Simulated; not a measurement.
# LiRh: a two-dimensional strain map

This session takes LiRh and sets out to map the energy over biaxial and axial strain.

Program: an electronic-structure code. Level of theory: DFT PBEsol, scalar-relativistic, plane waves, PAW. These are calculated values, not measurements.

1 further run of the same task is left out (set aside as unsound or not needed).

**1. The starting structure**

Symmetry: P-6m2, No. 187, hexagonal system. The conventional cell has a = 2.652 Å, b = 2.652 Å, c = 4.327 Å, α = 90.00°, β = 90.00°, γ = 120.00°. Around Li (site symmetry -6m2) lie 6 Rh at 2.65 Å and 6 Li at 2.65 Å. Around Rh (site symmetry -6m2) lie 6 Li at 2.65 Å and 6 Rh at 2.65 Å.

As a file:

```cif
data_structure
_symmetry_space_group_name_H-M 'P-6m2'
_symmetry_Int_Tables_number 187
_cell_length_a 2.6523
_cell_length_b 2.6523
_cell_length_c 4.3266
_cell_angle_alpha 90.000
_cell_angle_beta 90.000
_cell_angle_gamma 120.000
_cell_volume 26.36
loop_
_atom_site_label
_atom_site_type_symbol
_atom_site_symmetry_multiplicity
_atom_site_Wyckoff_symbol
_atom_site_fract_x
_atom_site_fract_y
_atom_site_fract_z
_atom_site_occupancy
Li1 Li 1 b 0.00000 0.00000 0.50000 1
Rh1 Rh 1 e 0.66667 0.33333 0.00000 1
```

Source of the structure: the Materials Project (structure only).

**2. A first look at the start**

input.yaml

```yaml
crystal:
  lattice:
    - [2.6523004602, 0.0, 0.0]
    - [-1.3261502301, 2.296959577, 0.0]
    - [0.0, 0.0, 4.32660441]
  atoms:
    - { symbol: Li, position: [0.0, 0.0, 0.5] }
    - { symbol: Rh, position: [0.66666667, 0.33333333, 0.0], spin: 1.0 }
basis:
  ecutwfc: 420
kpoints:
  mp_grid: { grid: [9, 9, 4] }
hamiltonian:
  xc: pbesol
scf:
  occupations: { method: gaussian, width: 0.1 }
  lower_state_search: "off"
output:
  forces: true
  stress: true
  eigenvalues: true
  populations: true
magnetization:
  spin_polarized: true
```

Started as:

```console
> dft run input.yaml --threads 1 --pin off --max-ram 1228MiB --backend cpu --events-out ev --progress --plain --runs-dir out
```

The log of the run (excerpt; [...] marks lines left out):

```text
Warning: RAYON_NUM_THREADS=1 ignored (pool sized by the plan → 1); use --threads N
[...]
Pseudopotentials: kind: paw
Pseudopotential: Li, paw, valence charge 3, recommended cutoff 420 eV (normal), Li.paw
Pseudopotential: Rh, paw, valence charge 17, recommended cutoff 420 eV (normal), Rh.paw
Functional definition: PBEsol
[...]
Crystal: 2 atoms, lattice volume = 26.359 Å³
Basis set: ecut = 420 eV, 537 PW (Γ), exchange–correlation on 36×36×60 points (8 copies of the dense FFT grid, shifted against one another)
Bands: 15, of which v1, the nominal top of the filled ones, is band 10 counted from 1 (9 counted from 0)
Symmetry: 12 space group operations
Space group: P-6m2 (ITA 187), of the structure as read, at distance tolerance 3.0e-5 Å
Magnetic group: BNS 187.209 (UNI 1439), of the structure as read, at distance tolerance 3.0e-5 Å
k-points: 36 of 324 (time reversal used)
[...]
Starting moments: Σ|m| = 1 μB on 1 of 2 sites
[...]
SCF iter   1: F=—  HF=-6543.699605 eV  |F-HF|=—  |Δ(HF+E_count)|=         —  Δρ=1.02e-1 (↑1.02e-1 ↓5.93e-2)  dr2=1.10e1  dr2_m=1.93e-1  M=0.590 μB ∫|m|=0.591 μB  β_m=0.30  ethr=3.10e-3  ⟨swp⟩=4.7  Hψ=4954  notcnv=0
[...]
spin-set hold released at iteration 7 (site moments contracting): the magnetisation degrees of freedom join the quasi-Newton model from the next iteration; the mixer history was flushed
[...]
SCF iter  17: F=-6542.007478 eV  HF=-6542.007478 eV  |F-HF|=2.00e-11  |Δ(HF+E_count)|=  2.43e-10  Δρ=3.61e-7 (↑3.61e-7 ↓3.09e-7)  dr2=3.60e-11  dr2_m=2.19e-12  M=-0.000 μB ∫|m|=0.000 μB  ethr=3.20e-12  ⟨swp⟩=1.0  Hψ=2908  notcnv=0
the search or the solves at the SCF's close seem to have found levels that the self-consistency loop had missed (the run counts 1). By its estimate they hold under 1e-12 electrons; where the run keeps them, the occupations were computed again with them
WARN: the starting moments were not kept: the SCF closed with an absolute magnetisation of 1.1e-6 μB, where they sum to 1 μB in size (1 site). That is at most 0.1 of that sum. Measured as dr2_m measures the in/out step, that magnetisation stands 2.8e-13 eV from none, at or under the [...]
SCF converged after 17 iterations
Magnetization: -0.0000 μB (10.0000 up, 10.0000 down)
Absolute magnetization: 0.0000 μB (∫|ρ↑−ρ↓|, with the PAW one-centre terms)
Spin contamination: 0.0000 ħ² per cell (⟨S²⟩ above its minimum at these occupations)
Per-site moments (μB) at R_I (Å): [(-2.2405349158406922e-7, 1.0933021017810411), (-3.066138028264965e-7, 1.0933021017810411)]
Free energy (F): -6542.007478 eV
[...]
E sigma→0 (E₀):  -6542.002884 eV
Entropy (-TS):   -0.009188 eV (-4.594 meV/atom)
Fermi energy:    12.289277 eV
[...]
--- Forces (eV/Å), atoms counted from 1 ---
  atom   1  Li    -0.00000000     0.00000000     0.00000000
  atom   2  Rh     0.00000000    -0.00000000     0.00000000
[...]
--- Stress (GPa, compression-positive) ---
       -4.208068       0.000000       0.000000
       -0.000000      -4.208068       0.000000
        0.000000       0.000000      -0.376638
  P = ⅓ Tr σ = -2.9309 GPa (-29.309 kbar)
--- Band table (eV; the first three rows and the last of 72) ---
  k-point 0 ↑: bands = ["-65.7082", "-33.4118", "-33.4118", "-33.3256", "-32.2376", "6.2920", "8.6928", "10.1154", "10.1154", "12.5500", "12.5500", "13.0654", "19.9350", "29.6198", "30.7366"]
[...]
--- Löwdin populations: 2 sites ---
  site symbol       q [e]    m [muB]
     0     Li      2.5128    -0.0000
     1     Rh     17.3192    -0.0000
  spilling = 0.008402 (of n_electrons = 20.000000)
```

Run time: 7.1 s. Hardware: 1 thread of an x86-64 CPU, shared host; peak memory 0.34 GiB.

Per atom:

| atom | Löwdin electrons |
| --- | --- |
| Li1 | 2.51 |
| Rh2 | 17.32 |

The Löwdin counts miss 0.17 of the 20 electrons, which the atomic orbitals do not span, so they are no charges.

The cell is taken as given, not relaxed at this level.

**3. The reference: the undisturbed cell on the scan's mesh**

input.yaml

```yaml
crystal:
  lattice:
    - [2.6523004602, 0.0, 0.0]
    - [-1.3261502301, 2.296959577, 0.0]
    - [0.0, 0.0, 4.32660441]
  atoms:
    - { symbol: Li, position: [0.0, 0.0, 0.5] }
    - { symbol: Rh, position: [0.6666666667, 0.3333333333, 0.0] }
basis:
  ecutwfc: 420
kpoints:
  mp_grid: { grid: [21, 21, 12] }
hamiltonian:
  xc: pbesol
scf:
  occupations: { method: gaussian, width: 0.15 }
output:
  forces: true
  stress: true
  eigenvalues: true
```

Started as:

```console
> dft run input.yaml --threads 1 --pin off --max-ram 1228MiB --backend cpu --events-out ev --progress --plain --runs-dir out
```

The log of the run (excerpt; [...] marks lines left out):

```text
Warning: RAYON_NUM_THREADS=1 ignored (pool sized by the plan → 1); use --threads N
[...]
[... 4 set-up lines as earlier in the session ...]
[...]
Crystal: 2 atoms, lattice volume = 26.359 Å³
Basis set: ecut = 420 eV, 537 PW (Γ), exchange–correlation on 36×36×60 points (8 copies of the dense FFT grid, shifted against one another)
Bands: 14, of which v1, the nominal top of the filled ones, is band 10 counted from 1 (9 counted from 0)
[... 2 set-up lines as earlier in the session ...]
k-points: 336 of 5292 (time reversal used)
[...]
SCF iter   1: F=—  HF=-6542.013812 eV  |F-HF|=—  |Δ(HF+E_count)|=         —  Δρ=8.49e-3  dr2=7.08e-3  ethr=1.77e-3  ⟨swp⟩=4.7  Hψ=22066  notcnv=0
[...]
SCF iter   6: F=-6542.011468 eV  HF=-6542.011468 eV  |F-HF|=3.67e-9  |Δ(HF+E_count)|=   1.40e-8  Δρ=5.90e-6  dr2=6.44e-9  ethr=2.13e-10  ⟨swp⟩=2.3  Hψ=18179  notcnv=0
[...]
SCF converged after 6 iterations
Free energy (F): -6542.011468 eV
[...]
E sigma→0 (E₀):  -6542.003333 eV
Entropy (-TS):   -0.016269 eV (-8.135 meV/atom)
Fermi energy:    12.257073 eV
[...]
--- Forces (eV/Å), atoms counted from 1 ---
  atom   1  Li    -0.00000000     0.00000000     0.00000000
  atom   2  Rh     0.00000000    -0.00000000     0.00000000
[...]
--- Stress (GPa, compression-positive) ---
       -4.016941       0.000000       0.000000
        0.000000      -4.016941       0.000000
        0.000000       0.000000      -0.550849
  P = ⅓ Tr σ = -2.8616 GPa (-28.616 kbar)
--- Band table (eV; the first three rows and the last of 336) ---
  k-point 0: bands = ["-65.6641", "-33.3531", "-33.3357", "-33.3357", "-32.2493", "6.3119", "8.6841", "10.1910", "10.1910", "12.5563", "12.5563", "13.0511", "19.9285", "29.6619"]
[...]
```

Run time: 11 s. Hardware: 1 thread of an x86-64 CPU, shared host; peak memory 0.48 GiB.

The reference gives a free energy of -6542.0115 eV, pressure -2.86 GPa, largest force 0.000 eV/Å and gap on the mesh none (metal).

**4. Next: a two-dimensional strain map**

The cell is strained by p along both x and y and by q along z, with fractional coordinates fixed.

**5. At p = -0.080, q = -0.080**

input.yaml: that of step 3 with these lines changed.

```diff
@@ -2,5 +2,5 @@
   lattice:
-    - [2.6523004602, 0.0, 0.0]
-    - [-1.3261502301, 2.296959577, 0.0]
-    - [0.0, 0.0, 4.32660441]
+    - [2.4401164234, 0.0, 0.0]
+    - [-1.2200582117, 2.1132028108, 0.0]
+    - [0.0, 0.0, 3.9804760572]
   atoms:
```

Started as:

```console
> dft run input.yaml --threads 1 --pin off --max-ram 1228MiB --backend cpu --events-out ev --progress --plain --runs-dir out
```

The log of the run (excerpt; [...] marks lines left out):

```text
Warning: RAYON_NUM_THREADS=1 ignored (pool sized by the plan → 1); use --threads N
[...]
[... 4 set-up lines as earlier in the session ...]
[...]
Crystal: 2 atoms, lattice volume = 20.525 Å³
Basis set: ecut = 420 eV, 391 PW (Γ), exchange–correlation on 36×36×54 points (8 copies of the dense FFT grid, shifted against one another)
Bands: 14, of which v1, the nominal top of the filled ones, is band 10 counted from 1 (9 counted from 0)
[... 1 set-up line as earlier in the session ...]
Space group: P-6m2 (ITA 187), of the structure as read, at distance tolerance 2.7e-5 Å
k-points: 336 of 5292 (time reversal used)
[...]
SCF iter   1: F=—  HF=-6541.365069 eV  |F-HF|=—  |Δ(HF+E_count)|=         —  Δρ=1.35e-2  dr2=1.27e-2  ethr=1.77e-3  ⟨swp⟩=4.8  Hψ=22560  notcnv=0
[...]
SCF iter   6: F=-6541.361550 eV  HF=-6541.361550 eV  |F-HF|=4.55e-12  |Δ(HF+E_count)|=   1.11e-8  Δρ=1.05e-6  dr2=6.47e-11  ethr=9.45e-11  ⟨swp⟩=2.5  Hψ=14712  notcnv=0
[...]
SCF converged after 6 iterations
Free energy (F): -6541.361550 eV
[...]
E sigma→0 (E₀):  -6541.356339 eV
Entropy (-TS):   -0.010423 eV (-5.212 meV/atom)
Fermi energy:    17.083361 eV
[...]
--- Forces (eV/Å), atoms counted from 1 ---
  atom   1  Li     0.00000000    -0.00000000     0.00000000
  atom   2  Rh    -0.00000000    -0.00000000     0.00000000
[...]
--- Stress (GPa, compression-positive) ---
       59.491315       0.000000       0.000000
       -0.000000      59.491315       0.000000
        0.000000       0.000000      30.387280
  P = ⅓ Tr σ = 49.7900 GPa (497.900 kbar)
--- Band table (eV; the first three rows and the last of 336) ---
  k-point 0: bands = ["-61.4492", "-29.1546", "-28.7137", "-28.7137", "-27.5227", "9.9287", "12.2167", "14.1045", "14.1045", "17.5432", "17.5432", "17.5545", "26.7708", "34.8480"]
[...]
```

Run time: 8 s. Hardware: 1 thread of an x86-64 CPU, shared host; peak memory 0.45 GiB.

**6. Point p = -0.080, q = 0.000**

input.yaml: that of step 5 with these lines changed.

```diff
@@ -4,3 +4,3 @@
     - [-1.2200582117, 2.1132028108, 0.0]
-    - [0.0, 0.0, 3.9804760572]
+    - [0.0, 0.0, 4.32660441]
   atoms:
```

Started as:

```console
> dft run input.yaml --threads 1 --pin off --max-ram 1228MiB --backend cpu --events-out ev --progress --plain --runs-dir out
```

The log of the run (excerpt; [...] marks lines left out):

```text
Warning: RAYON_NUM_THREADS=1 ignored (pool sized by the plan → 1); use --threads N
[...]
[... 4 set-up lines as earlier in the session ...]
[...]
Crystal: 2 atoms, lattice volume = 22.310 Å³
Basis set: ecut = 420 eV, 405 PW (Γ), exchange–correlation on 36×36×60 points (8 copies of the dense FFT grid, shifted against one another)
Bands: 14, of which v1, the nominal top of the filled ones, is band 10 counted from 1 (9 counted from 0)
[... 1 set-up line as earlier in the session ...]
Space group: P-6m2 (ITA 187), of the structure as read, at distance tolerance 2.8e-5 Å
k-points: 336 of 5292 (time reversal used)
[...]
SCF iter   1: F=—  HF=-6541.549723 eV  |F-HF|=—  |Δ(HF+E_count)|=         —  Δρ=1.32e-2  dr2=8.07e-3  ethr=1.77e-3  ⟨swp⟩=4.9  Hψ=22905  notcnv=0
[...]
SCF iter   6: F=-6541.547033 eV  HF=-6541.547033 eV  |F-HF|=1.69e-9  |Δ(HF+E_count)|=   8.62e-9  Δρ=3.97e-6  dr2=2.08e-9  ethr=2.24e-10  ⟨swp⟩=2.4  Hψ=17057  notcnv=0
[...]
SCF converged after 6 iterations
Free energy (F): -6541.547033 eV
[...]
E sigma→0 (E₀):  -6541.541814 eV
Entropy (-TS):   -0.010439 eV (-5.220 meV/atom)
Fermi energy:    15.694755 eV
[...]
--- Forces (eV/Å), atoms counted from 1 ---
  atom   1  Li    -0.00000000    -0.00000000     0.00000000
  atom   2  Rh     0.00000000    -0.00000000     0.00000000
[...]
--- Stress (GPa, compression-positive) ---
       50.920363       0.000000       0.000000
        0.000000      50.920363       0.000000
        0.000000       0.000000       4.355311
  P = ⅓ Tr σ = 35.3987 GPa (353.987 kbar)
--- Band table (eV; the first three rows and the last of 336) ---
  k-point 0: bands = ["-62.9252", "-30.6171", "-30.1775", "-30.1775", "-29.4146", "8.5367", "10.7441", "12.7044", "12.7044", "15.1739", "16.1370", "16.1370", "23.0622", "33.4841"]
[...]
```

Wall time 11 s (1 thread of an x86-64 CPU, shared host); peak memory 0.46 GiB.

(Part 1 of 2 ends here.)

Hardware for the timed runs behind this: one thread of AMD EPYC (Zen 3), where recorded. Some machines were shared, and the program was a development build.
